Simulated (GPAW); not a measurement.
Crystal: HfTeS.

```
Hf Te S
1.0
     3.81538    0.00000    0.00000
    -1.90769    3.30422    0.00000
     0.00000    0.00000    6.60612
Hf Te S
1 1 1
Direct
  0.33333 0.66667 0.02986
  0.00000 0.00000 0.74743
  0.66667 0.33333 0.22271
```

The cell comes from a database or a generator and needn't be the stable form of this composition.

Base run:

- Program: GPAW 26.7.0
- Functional: LDA
- Potentials or basis: the program's PAW data sets (release 1.2.1) made for this functional
- Cutoff: 450 eV
- Basis: pw
- k mesh: 7 × 7 × 4
- Occupations: fermi-dirac, width 0.05 eV
- Spin: no spin polarisation

Its results: band gap on the k mesh none (metal or under the smearing width); pressure -4.1 GPa; largest force 0.272 eV/Å.

Question: The run is repeated on the same cell with these changes: functional from LDA to PBEsol; potentials or basis from the program's PAW data sets (release 1.2.1) made for this functional to PAW data sets generated in the run's folder for this functional. What comes out?

Answer: Band gap on the k mesh none (metal or under the smearing width); pressure -2.0 GPa; largest force 0.092 eV/Å.

Caveats: the cutoff is short for stress and forces, so pressures can be off by a GPa or more; this functional lacks dispersion, which binds the layers, so the pressure and a relaxed spacing across them are unreliable (some runs).

Wall time of the runs with 3 atoms in the input: LDA single point, 20 s on one thread of Arm Neoverse V2; PBEsol single point, 31 s on one thread of Arm Neoverse V1. This isn't a like-for-like benchmark. The hosts were shared with other jobs.
